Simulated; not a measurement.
# ThSiS (I4/mmm): the equilibrium volume, part 2 of 3

Aim: the volume at which the pressure of ThSiS (I4/mmm) vanishes.

DFT PBEsol, scalar-relativistic, plane waves, PAW. The steps go on from the part before.

## Step 4: Next volume: 22.763 Å³/atom, shape and atoms relaxed (PBEsol, 6×6×6 mesh)

Contents of input.yaml:

```yaml
crystal:
  lattice:
    - [-1.9755705509, 1.9755705509, 8.74870132]
    - [1.9755705509, -1.9755705509, 8.74870132]
    - [1.9755705509, 1.9755705509, -8.74870132]
  atoms:
    - { symbol: S, position: [0.6859113119, 0.6859113119, 0.0] }
    - { symbol: S, position: [0.3140886881, 0.3140886881, 0.0] }
    - { symbol: Si, position: [0.0, 0.5, 0.5] }
    - { symbol: Si, position: [0.5, 0.0, 0.5] }
    - { symbol: Th, position: [0.8642899779, 0.8642899779, 0.0] }
    - { symbol: Th, position: [0.1357100221, 0.1357100221, 0.0] }
basis:
  ecutwfc: 420
  ecutrho_ratio: 4
kpoints:
  mp_grid: { grid: [6, 6, 6] }
hamiltonian:
  xc: pbesol
scf:
  occupations: { method: gaussian, width: 0.05 }
output:
  forces: true
  stress: true
  eigenvalues: true
relax:
  f_tol: 0.04
  max_steps: 40
  cell: { stress_tol: 0.4, fix: [volume] }
```

On the command line:

```
$ dft run input.yaml --threads 8 --pin off --max-ram 12288MiB --backend cpu --events-out ev --progress --plain --runs-dir out
```

Standard output:

```text
Warning: RAYON_NUM_THREADS=8 ignored (pool sized by the plan → 8); use --threads N
basis.fft_grid_basis auto: the FFT boxes are laid along the combinations [[1, 0, 1], [0, 1, 1], [0, 0, 1]] of the cell's own vectors, 3.951, 3.951 and 9.184 Å long. The dense box has 27×27×64 points. Along the cell's own vectors, as sized, it would have 64×64×64, 5.62 times as many. Of the 16 symmetry operations that the crystal satisfies within crystal.symmetry.tolerance (time reversal apart; of a slab, those that keep its plane) the dense box along the cell's own vectors carries 16, and the one as laid loses 12 of those. basis.fft_grid_basis: typed keeps the cell's own vectors: state it where this run's energies or levels are differenced outside the engine with another run's, or held beside a run that keeps those vectors.
Engine: dft, x86_64-unknown-linux-gnu
Pseudopotentials: kind: paw
Pseudopotential: S, paw, valence charge 6, recommended cutoff 420 eV (normal), S.paw
Pseudopotential: Si, paw, valence charge 4, recommended cutoff 420 eV (normal), Si.paw
Pseudopotential: Th, paw, valence charge 12, recommended cutoff 420 eV (normal), Th.paw
Functional definition: PBEsol
  exchange = pbesol_x
  correlation = pbesol_c
Crystal: 6 atoms, lattice volume = 136.580 Å³
Basis set: ecut = 420 eV, 2689 PW (Γ), FFT grids on a1+a3, a2+a3, a3, exchange–correlation on 54×54×128 points (8 copies of the dense FFT grid, shifted against one another)
Bands: 28, of which v1, the nominal top of the filled ones, is band 22 counted from 1 (21 counted from 0)
Symmetry: 16 space group operations
Space group: I4/mmm (ITA 139), of the structure as read, at distance tolerance 5.1e-5 Å
k-points: 30 of 216
Non-local potential: S, projectors of the file, l = 0: 2, l = 1: 2, l = 2: 2
Non-local potential: Si, projectors of the file, l = 0: 2, l = 1: 2, l = 2: 2
Non-local potential: Th, projectors of the file, l = 0: 3, l = 1: 2, l = 2: 2, l = 3: 3
PAW form: soft (Blöchl's): semilocal exchange-correlation on the pseudo side does not see the compensation charge
PAW frozen core: S, regenerated for the run's functional, and the local potential with it (the file was generated under x = pbe(κ = 0.804, μ = 0.2195149727645171), c = pbe(β = 0.06672455060314922))
PAW frozen core: Si, regenerated for the run's functional, and the local potential with it (the file was generated under x = pbe(κ = 0.804, μ = 0.2195149727645171), c = pbe(β = 0.06672455060314922))
PAW frozen core: Th, regenerated for the run's functional, and the local potential with it (the file was generated under x = pbe(κ = 0.804, μ = 0.2195149727645171), c = pbe(β = 0.06672455060314922))
PAW one-centre angular grid: S, 110 points (default); XC on 64 Gauss nodes
PAW one-centre angular grid: Si, 110 points (default); XC on 64 Gauss nodes
PAW one-centre angular grid: Th, 590 points (default); XC on 64 Gauss nodes
Initial density: superposition of atomic densities (neutral atoms: chi_scale 0, normalization atom), corrected by the library's trained network
Initial wavefunctions: pseudopotential atomic-orbital guess
Functional: x = pbesol(κ = 0.804, μ = 0.12345679012345678), c = pbesol(β = 0.046)
SCF iter   1: F=—  HF=-29133.270969 eV  |F-HF|=—  |Δ(HF+E_count)|=         —  Δρ=7.16e-3  dr2=7.95e-2  ethr=1.77e-3  ⟨swp⟩=6.8  Hψ=4266  notcnv=0
preconditioner: auto → Resta (q_TF=auto, 2.259 Å⁻¹)  ε∞=4.9  [insulator: Δε(μ)=0.082 eV  Ē_g=10.152 eV  σ=0.050 eV  W_gap=0.74  n_scr=26 (ndim 8)  ℏωp=20.1 eV  f_vac=0.000  D(μ)=1.36/eV (n_scr^D=2)  ε∞_Penn≈4.9]
SCF iter   2: F=—  HF=-29133.259532 eV  |F-HF|=—  |Δ(HF+E_count)|=   1.14e-2  Δρ=3.32e-3  dr2=8.17e-3  ethr=1.81e-4  ⟨swp⟩=3.0  Hψ=1641  notcnv=0  defer=40
SCF iter   3: F=—  HF=-29133.261205 eV  |F-HF|=—  |Δ(HF+E_count)|=   1.67e-3  Δρ=1.16e-3  dr2=9.89e-4  ethr=1.86e-5  ⟨swp⟩=2.5  Hψ=1235  notcnv=0  defer=40
SCF iter   4: F=—  HF=-29133.261499 eV  |F-HF|=—  |Δ(HF+E_count)|=   2.94e-4  Δρ=9.90e-5  dr2=2.53e-5  ethr=2.25e-6  ⟨swp⟩=2.0  Hψ=1149  notcnv=0  defer=40
SCF iter   5: F=—  HF=-29133.261418 eV  |F-HF|=—  |Δ(HF+E_count)|=   8.17e-5  Δρ=4.29e-5  dr2=5.15e-6  ethr=5.76e-8  ⟨swp⟩=2.7  Hψ=1506  notcnv=0  defer=40
SCF iter   6: F=—  HF=-29133.261417 eV  |F-HF|=—  |Δ(HF+E_count)|=   2.37e-7  Δρ=9.75e-6  dr2=1.25e-7  ethr=1.17e-8  ⟨swp⟩=2.2  Hψ=1192  notcnv=0  defer=40
SCF iter   7: F=-29133.261417 eV  HF=-29133.261417 eV  |F-HF|=3.31e-10  |Δ(HF+E_count)|=   3.05e-8  Δρ=1.62e-6  dr2=4.49e-9  ethr=2.27e-10  ⟨swp⟩=12.4  Hψ=3859  notcnv=0
SCF 1 converged in 7 iterations: F = -29133.261417 eV  dr2 = 4.49e-9
relax step   1: F+E_penalty+E_count = -29133.26141741 eV  Δ(F+E_penalty+E_count) = +0.000e0 eV  max|allowed force component| = 1.737e-1 eV/Å  Δτ_max = 0.0000 Å  P = -6.971 GPa  Ω = 136.580 Å³  fix = [volume]  reactions: volume -6.971 GPa  (7 SCF iters, dr2 threshold 1.00e-7 eV, accepted)
[... 11 lines left out ...]
relax step   2: F+E_penalty+E_count = -29133.25832145 eV  Δ(F+E_penalty+E_count) = +3.096e-3 eV  max|allowed force component| = 2.606e-1 eV/Å  Δτ_max = 0.0506 Å  P = -7.382 GPa  Ω = 136.580 Å³  energy of the carried Pulay correction = +5.626e-18 eV  fix = [volume]  (6 SCF iters, dr2 threshold 6.00e-7 eV, rejected (line search))
[... 10 lines left out ...]
relax step   3: F+E_penalty+E_count = -29133.26711885 eV  Δ(F+E_penalty+E_count) = -5.701e-3 eV  max|allowed force component| = 1.837e-2 eV/Å  Δτ_max = 0.0252 Å  P = -7.214 GPa  Ω = 136.580 Å³  energy of the carried Pulay correction = -1.125e-17 eV  fix = [volume]  reactions: volume -7.214 GPa  (7 SCF iters, accepted)
[... 8 lines left out ...]
relax step   4: F+E_penalty+E_count = -29133.26711831 eV  Δ(F+E_penalty+E_count) = +5.458e-7 eV  max|allowed force component| = 1.836e-2 eV/Å  Δτ_max = 0.0000 Å  P = -7.214 GPa  Ω = 136.580 Å³  fix = [volume]  reactions: volume -7.214 GPa  stress off target by 5.68e-2 GPa on what of the cell is left free  SCF on the basis re-selected at this cell (its energy is not comparable with the rows above)  (3 SCF iters)
basis re-selected at this cell: Δ(F+E_penalty+E_count) = +5.458e-7 eV, ΔP = -0.000 GPa vs the last step (what re-selecting the basis moved, of the pressure what is left beyond the Pulay correction that the steps carried, after the strain that the cell walked since its last selection, with what the two solves' SCF thresholds leave and, on support functions, any second-order correction that the steps lacked; it is no measure of the basis error at this ecutwfc). This SCF's stress stands 5.68e-2 GPa from its target on what of the cell is left free (relax.cell.stress_tol is 4.00e-1 GPa) and its largest allowed force component is 1.84e-2 eV/Å (relax.f_tol is 4.00e-2 eV/Å): within both
SCF converged after 3 iterations
Free energy (F): -29133.267118 eV
Harris-Foulkes:  -29133.267118 eV  (|F-HF|=2.62e-10)
Internal energy: -29133.264932 eV  (E = F + TS)
E sigma→0 (E₀):  -29133.266025 eV
Entropy (-TS):   -0.002186 eV (-0.364 meV/atom)
Fermi energy:    11.204226 eV
--- Per-component energies (eV) ---
  E_band       = -11.187859
  E_kinetic    = 740.528266
  E_local      = -1025.031361  (includes V_loc(G=0)·N_el)
  E_nonlocal   = 426.265929
  E_hartree    = 290.401879
  E_xc         = -1074.298276
  E_vxc        = -624.918825  (∫ρ·V_xc dr)
  E_paw        = -25912.683794  (= ΣΔE_a)
  E_vpaw       = -108.835614  (= ΣTr[D̂ρ^β])
  E_aug_tail   = 0.000015  (compensation charges beyond the density's cutoff)
  E_ewald      = -2578.909267
  E_core_change = 0.461677  (= ΣΔE_core)
  E_smearing   = -0.002186  (= −TS)
  E_closure    = 0.000000  (closes the sum)
  Σ components = -29133.267118   (vs F -29133.267118, Δ=0.00e0)
--- Forces (eV/Å), atoms counted from 1 ---
  atom   1  S      0.00000000    -0.00000000     0.01836265
  atom   2  S     -0.00000000    -0.00000000    -0.01836265
  atom   3  Si     0.00000000     0.00000000     0.00000000
  atom   4  Si    -0.00000000     0.00000000     0.00000000
  atom   5  Th     0.00000000    -0.00000000     0.00212994
  atom   6  Th    -0.00000000     0.00000000    -0.00212994
  max |Σ_I F_I| component: 7.81e-18 eV/Å
--- Stress (GPa, compression-positive) ---
       -7.186008       0.000000      -0.000000
        0.000000      -7.186008      -0.000000
        0.000000       0.000000      -7.271155
  P = ⅓ Tr σ = -7.2144 GPa (-72.144 kbar)
--- Band table (eV; the first three rows and the last of 30) ---
  k-point 0: bands = ["-28.3819", "-28.3771", "-6.7531", "-6.3405", "-6.1159", "-6.1159", "-6.0941", "-6.0941", "-2.1065", "-1.6642", "2.1417", "6.4816", "7.1401", "7.8363", "7.8363", "7.9402", "8.7572", "8.7572", "9.4252", "9.4640", "9.4640", "10.9139", "11.3851", "12.0022", "12.2859", "12.9325", "12.9325", "13.0979"]
[... 3 lines left out ...]
--- Relaxed structure (3 steps of the walk, 2 accepted, 1 SCFs on fresh bases) ---
  F+E_penalty+E_count = -29133.26711831 eV   max|allowed force component| = 1.836e-2 eV/Å   (the final SCF, on the basis selected at the relaxed cell)
  cell:  # Å, volume = 136.5805 Å³
    - [-1.9784423627153047, 1.9784423627153047, 8.723321365097618]
    - [1.9784423627153047, -1.9784423627153047, 8.723321365097618]
    - [1.9784423627153047, 1.9784423627153047, -8.723321365097618]
  atoms:
    - { symbol: S, position: [0.6867867383988994, 0.6867867383988994, -4.385534361178808e-34] }
    - { symbol: S, position: [0.31321326160110063, 0.31321326160110063, -4.5456584030603404e-34] }
    - { symbol: Si, position: [9.914177044832561e-20, 0.49999999999999994, 0.49999999999999994] }
    - { symbol: Si, position: [0.49999999999999994, 9.914177044832568e-20, 0.49999999999999994] }
    - { symbol: Th, position: [0.8628521112045295, 0.8628521112045295, 7.519617488331568e-35] }
    - { symbol: Th, position: [0.13714788879547035, 0.13714788879547035, 3.90413478300904e-34] }
```

It took 3.9 s on 8 threads of Intel Xeon 6975P-C (Granite Rapids), shared host; peak memory 0.71 GiB.

Relaxation path:

| step | energy from step 1 (meV/atom) | largest force component (eV/Å) | pressure (GPa) | volume (Å³/atom) |
| --- | --- | --- | --- | --- |
| 1 | 0.0 | 0.174 | -6.97 | 22.763 |
| 2 | 0.5 | 0.261 | -7.38 | 22.763 |
| 3 | -1.0 | 0.018 | -7.21 | 22.763 |
| 4 | -1.0 | 0.018 | -7.21 | 22.763 |

Step 1 is the start. Step 2 was tried and not accepted. Step 4 repeats the geometry before it on a plane-wave basis chosen anew for the final cell, which leaves the energy as it was. The run keeps the 16 symmetry operations that it found, so it can't reach a distortion that breaks them.

This gives: volume 22.763 Å³/atom, pressure -7.21 GPa, a metal on this mesh.

## Step 5: Next volume: 21.625 Å³/atom, shape and atoms relaxed (PBEsol, 6×6×6 mesh)

Contents of input.yaml:

```yaml
crystal:
  lattice:
    - [-1.944902962, 1.944902962, 8.575439892]
    - [1.944902962, -1.944902962, 8.575439892]
    - [1.944902962, 1.944902962, -8.575439892]
  atoms:
    - { symbol: S, position: [0.6867867384, 0.6867867384, 0.0] }
    - { symbol: S, position: [0.3132132616, 0.3132132616, 0.0] }
    - { symbol: Si, position: [0.0, 0.5, 0.5] }
    - { symbol: Si, position: [0.5, 0.0, 0.5] }
    - { symbol: Th, position: [0.8628521112, 0.8628521112, 0.0] }
    - { symbol: Th, position: [0.1371478888, 0.1371478888, 0.0] }
basis:
  ecutwfc: 420
  ecutrho_ratio: 4
kpoints:
  mp_grid: { grid: [6, 6, 6] }
hamiltonian:
  xc: pbesol
scf:
  occupations: { method: gaussian, width: 0.05 }
output:
  forces: true
  stress: true
  eigenvalues: true
relax:
  f_tol: 0.04
  max_steps: 40
  cell: { stress_tol: 0.4, fix: [volume] }
```

On the command line:

```
$ dft run input.yaml --threads 8 --pin off --max-ram 12288MiB --backend cpu --events-out ev --progress --plain --runs-dir out
```

Standard output:

```text
Warning: RAYON_NUM_THREADS=8 ignored (pool sized by the plan → 8); use --threads N
basis.fft_grid_basis auto: the FFT boxes are laid along the combinations [[1, 0, 1], [0, 1, 1], [0, 0, 1]] of the cell's own vectors, 3.890, 3.890 and 9.006 Å long. The dense box has 27×27×64 points. Along the cell's own vectors, as sized, it would have 64×64×64, 5.62 times as many. Of the 16 symmetry operations that the crystal satisfies within crystal.symmetry.tolerance (time reversal apart; of a slab, those that keep its plane) the dense box along the cell's own vectors carries 16, and the one as laid loses 12 of those. basis.fft_grid_basis: typed keeps the cell's own vectors: state it where this run's energies or levels are differenced outside the engine with another run's, or held beside a run that keeps those vectors.
Engine: dft, x86_64-unknown-linux-gnu
Pseudopotentials: kind: paw
Pseudopotential: S, paw, valence charge 6, recommended cutoff 420 eV (normal), S.paw
Pseudopotential: Si, paw, valence charge 4, recommended cutoff 420 eV (normal), Si.paw
Pseudopotential: Th, paw, valence charge 12, recommended cutoff 420 eV (normal), Th.paw
Functional definition: PBEsol
  exchange = pbesol_x
  correlation = pbesol_c
Crystal: 6 atoms, lattice volume = 129.751 Å³
Basis set: ecut = 420 eV, 2537 PW (Γ), FFT grids on a1+a3, a2+a3, a3, exchange–correlation on 54×54×128 points (8 copies of the dense FFT grid, shifted against one another)
Bands: 28, of which v1, the nominal top of the filled ones, is band 22 counted from 1 (21 counted from 0)
Symmetry: 16 space group operations
Space group: I4/mmm (ITA 139), of the structure as read, at distance tolerance 5.1e-5 Å
k-points: 30 of 216
Non-local potential: S, projectors of the file, l = 0: 2, l = 1: 2, l = 2: 2
Non-local potential: Si, projectors of the file, l = 0: 2, l = 1: 2, l = 2: 2
Non-local potential: Th, projectors of the file, l = 0: 3, l = 1: 2, l = 2: 2, l = 3: 3
PAW form: soft (Blöchl's): semilocal exchange-correlation on the pseudo side does not see the compensation charge
PAW frozen core: S, regenerated for the run's functional, and the local potential with it (the file was generated under x = pbe(κ = 0.804, μ = 0.2195149727645171), c = pbe(β = 0.06672455060314922))
PAW frozen core: Si, regenerated for the run's functional, and the local potential with it (the file was generated under x = pbe(κ = 0.804, μ = 0.2195149727645171), c = pbe(β = 0.06672455060314922))
PAW frozen core: Th, regenerated for the run's functional, and the local potential with it (the file was generated under x = pbe(κ = 0.804, μ = 0.2195149727645171), c = pbe(β = 0.06672455060314922))
PAW one-centre angular grid: S, 110 points (default); XC on 64 Gauss nodes
PAW one-centre angular grid: Si, 110 points (default); XC on 64 Gauss nodes
PAW one-centre angular grid: Th, 590 points (default); XC on 64 Gauss nodes
Initial density: superposition of atomic densities (neutral atoms: chi_scale 0, normalization atom), corrected by the library's trained network
Initial wavefunctions: pseudopotential atomic-orbital guess
Functional: x = pbesol(κ = 0.804, μ = 0.12345679012345678), c = pbesol(β = 0.046)
SCF iter   1: F=—  HF=-29133.484753 eV  |F-HF|=—  |Δ(HF+E_count)|=         —  Δρ=7.17e-3  dr2=7.43e-2  ethr=1.77e-3  ⟨swp⟩=7.0  Hψ=4322  notcnv=0
preconditioner: auto → Resta (q_TF=auto, 2.278 Å⁻¹)  ε∞=5.0  [insulator: Δε(μ)=0.081 eV  Ē_g=10.272 eV  σ=0.050 eV  W_gap=0.75  n_scr=22 (ndim 8)  ℏωp=20.6 eV  f_vac=0.000  D(μ)=1.52/eV (n_scr^D=2)  ε∞_Penn≈5.0]
SCF iter   2: F=—  HF=-29133.474740 eV  |F-HF|=—  |Δ(HF+E_count)|=   1.00e-2  Δρ=3.41e-3  dr2=7.99e-3  ethr=1.69e-4  ⟨swp⟩=2.7  Hψ=1568  notcnv=0  defer=42
SCF iter   3: F=—  HF=-29133.476680 eV  |F-HF|=—  |Δ(HF+E_count)|=   1.94e-3  Δρ=1.13e-3  dr2=8.38e-4  ethr=1.82e-5  ⟨swp⟩=2.8  Hψ=1284  notcnv=0  defer=42
SCF iter   4: F=—  HF=-29133.476970 eV  |F-HF|=—  |Δ(HF+E_count)|=   2.91e-4  Δρ=8.81e-5  dr2=9.91e-6  ethr=1.90e-6  ⟨swp⟩=2.1  Hψ=1207  notcnv=0  defer=42
SCF iter   5: F=—  HF=-29133.476924 eV  |F-HF|=—  |Δ(HF+E_count)|=   4.65e-5  Δρ=2.29e-5  dr2=1.84e-6  ethr=2.25e-8  ⟨swp⟩=2.0  Hψ=1419  notcnv=0  defer=42
SCF iter   6: F=—  HF=-29133.476924 eV  |F-HF|=—  |Δ(HF+E_count)|=   1.22e-7  Δρ=8.05e-6  dr2=1.92e-7  ethr=4.17e-9  ⟨swp⟩=2.0  Hψ=1144  notcnv=0  defer=42
SCF iter   7: F=-29133.476924 eV  HF=-29133.476924 eV  |F-HF|=1.55e-9  |Δ(HF+E_count)|=   1.12e-8  Δρ=1.63e-6  dr2=5.50e-9  ethr=2.27e-10  ⟨swp⟩=11.8  Hψ=3785  notcnv=0
SCF 1 converged in 7 iterations: F = -29133.476924 eV  dr2 = 5.50e-9
relax step   1: F+E_penalty+E_count = -29133.47692382 eV  Δ(F+E_penalty+E_count) = +0.000e0 eV  max|allowed force component| = 1.532e-1 eV/Å  Δτ_max = 0.0000 Å  P = -2.406 GPa  Ω = 129.751 Å³  fix = [volume]  reactions: volume -2.406 GPa  (7 SCF iters, dr2 threshold 1.00e-7 eV, accepted)
[... 11 lines left out ...]
relax step   2: F+E_penalty+E_count = -29133.46949839 eV  Δ(F+E_penalty+E_count) = +7.425e-3 eV  max|allowed force component| = 3.313e-1 eV/Å  Δτ_max = 0.0464 Å  P = -2.741 GPa  Ω = 129.751 Å³  energy of the carried Pulay correction = +1.199e-15 eV  fix = [volume]  (6 SCF iters, dr2 threshold 6.00e-7 eV, rejected (line search))
[... 11 lines left out ...]
relax step   3: F+E_penalty+E_count = -29133.48080646 eV  Δ(F+E_penalty+E_count) = -3.883e-3 eV  max|allowed force component| = 2.361e-2 eV/Å  Δτ_max = 0.0181 Å  P = -2.564 GPa  Ω = 129.751 Å³  energy of the carried Pulay correction = -1.256e-17 eV  fix = [volume]  reactions: volume -2.564 GPa  (7 SCF iters, accepted)
[... 8 lines left out ...]
relax step   4: F+E_penalty+E_count = -29133.48081333 eV  Δ(F+E_penalty+E_count) = -6.878e-6 eV  max|allowed force component| = 2.360e-2 eV/Å  Δτ_max = 0.0000 Å  P = -2.564 GPa  Ω = 129.751 Å³  fix = [volume]  reactions: volume -2.564 GPa  stress off target by 2.69e-3 GPa on what of the cell is left free  SCF on the basis re-selected at this cell (its energy is not comparable with the rows above)  (3 SCF iters)
basis re-selected at this cell: Δ(F+E_penalty+E_count) = -6.878e-6 eV, ΔP = -0.000 GPa vs the last step (what re-selecting the basis moved, of the pressure what is left beyond the Pulay correction that the steps carried, after the strain that the cell walked since its last selection, with what the two solves' SCF thresholds leave and, on support functions, any second-order correction that the steps lacked; it is no measure of the basis error at this ecutwfc). This SCF's stress stands 2.69e-3 GPa from its target on what of the cell is left free (relax.cell.stress_tol is 4.00e-1 GPa) and its largest allowed force component is 2.36e-2 eV/Å (relax.f_tol is 4.00e-2 eV/Å): within both
SCF converged after 3 iterations
Free energy (F): -29133.480813 eV
Harris-Foulkes:  -29133.480813 eV  (|F-HF|=4.55e-10)
Internal energy: -29133.478482 eV  (E = F + TS)
E sigma→0 (E₀):  -29133.479648 eV
Entropy (-TS):   -0.002331 eV (-0.389 meV/atom)
Fermi energy:    11.936843 eV
--- Per-component energies (eV) ---
  E_band       = 20.763509
  E_kinetic    = 747.835060
  E_local      = -981.636035  (includes V_loc(G=0)·N_el)
  E_nonlocal   = 427.264458
  E_hartree    = 282.688052
  E_xc         = -1077.392922
  E_vxc        = -628.969836  (∫ρ·V_xc dr)
  E_paw        = -25913.086496  (= ΣΔE_a)
  E_vpaw       = -109.106272  (= ΣTr[D̂ρ^β])
  E_aug_tail   = 0.000015  (compensation charges beyond the density's cutoff)
  E_ewald      = -2619.612291
  E_core_change = 0.461677  (= ΣΔE_core)
  E_smearing   = -0.002331  (= −TS)
  E_closure    = 0.000000  (closes the sum)
  Σ components = -29133.480813   (vs F -29133.480813, Δ=0.00e0)
--- Forces (eV/Å), atoms counted from 1 ---
  atom   1  S      0.00000000     0.00000000     0.02359730
  atom   2  S      0.00000000     0.00000000    -0.02359730
  atom   3  Si     0.00000000     0.00000000     0.00000000
  atom   4  Si     0.00000000     0.00000000     0.00000000
  atom   5  Th    -0.00000000     0.00000000     0.00202282
  atom   6  Th     0.00000000     0.00000000    -0.00202282
  max |Σ_I F_I| component: 1.21e-17 eV/Å
--- Stress (GPa, compression-positive) ---
       -2.562519      -0.000000      -0.000000
       -0.000000      -2.562519       0.000000
        0.000000      -0.000000      -2.566562
  P = ⅓ Tr σ = -2.5639 GPa (-25.639 kbar)
--- Band table (eV; the first three rows and the last of 30) ---
  k-point 0: bands = ["-27.4431", "-27.4359", "-6.0242", "-5.4724", "-5.2222", "-5.2222", "-5.1896", "-5.1896", "-1.5108", "-1.0822", "2.7792", "7.0152", "7.7443", "8.4540", "8.4540", "8.7184", "9.4486", "9.4486", "10.0107", "10.1464", "10.1464", "11.7658", "12.1620", "12.7409", "13.0560", "13.7220", "13.7220", "13.9242"]
[... 3 lines left out ...]
--- Relaxed structure (3 steps of the walk, 2 accepted, 1 SCFs on fresh bases) ---
  F+E_penalty+E_count = -29133.48081333 eV   max|allowed force component| = 2.360e-2 eV/Å   (the final SCF, on the basis selected at the relaxed cell)
  cell:  # Å, volume = 129.7515 Å³
    - [-1.947954255118855, 1.947954255118855, 8.548595640196734]
    - [1.947954255118855, -1.947954255118855, 8.548595640196734]
    - [1.947954255118855, 1.947954255118855, -8.548595640196734]
  atoms:
    - { symbol: S, position: [0.6872338402868726, 0.6872338402868726, -4.120585321656411e-35] }
    - { symbol: S, position: [0.31276615971312727, 0.31276615971312727, -2.3309480170607176e-35] }
    - { symbol: Si, position: [6.742991216093474e-20, 0.49999999999999994, 0.49999999999999994] }
    - { symbol: Si, position: [0.49999999999999994, 6.742991216093474e-20, 0.49999999999999994] }
    - { symbol: Th, position: [0.861799589668945, 0.861799589668945, -2.0104137440239913e-35] }
    - { symbol: Th, position: [0.13820041033105496, 0.13820041033105496, -1.7334191106193994e-35] }
```

Run time: 3.9 s. Hardware: 8 threads of Intel Xeon 6975P-C (Granite Rapids), shared host; peak memory 0.71 GiB.

The steps of the relaxation:

| step | energy from step 1 (meV/atom) | largest force component (eV/Å) | pressure (GPa) | volume (Å³/atom) |
| --- | --- | --- | --- | --- |
| 1 | 0.0 | 0.153 | -2.41 | 21.625 |
| 2 | 1.2 | 0.331 | -2.74 | 21.625 |
| 3 | -0.6 | 0.024 | -2.56 | 21.625 |
| 4 | -0.6 | 0.024 | -2.56 | 21.625 |

Step 1 is the start. Step 2 was tried and not accepted. Step 4 repeats the geometry before it on a plane-wave basis chosen anew for the final cell, which leaves the energy as it was.

Read off: volume 21.625 Å³/atom, pressure -2.56 GPa, no gap.

[end of part 2 of 3]
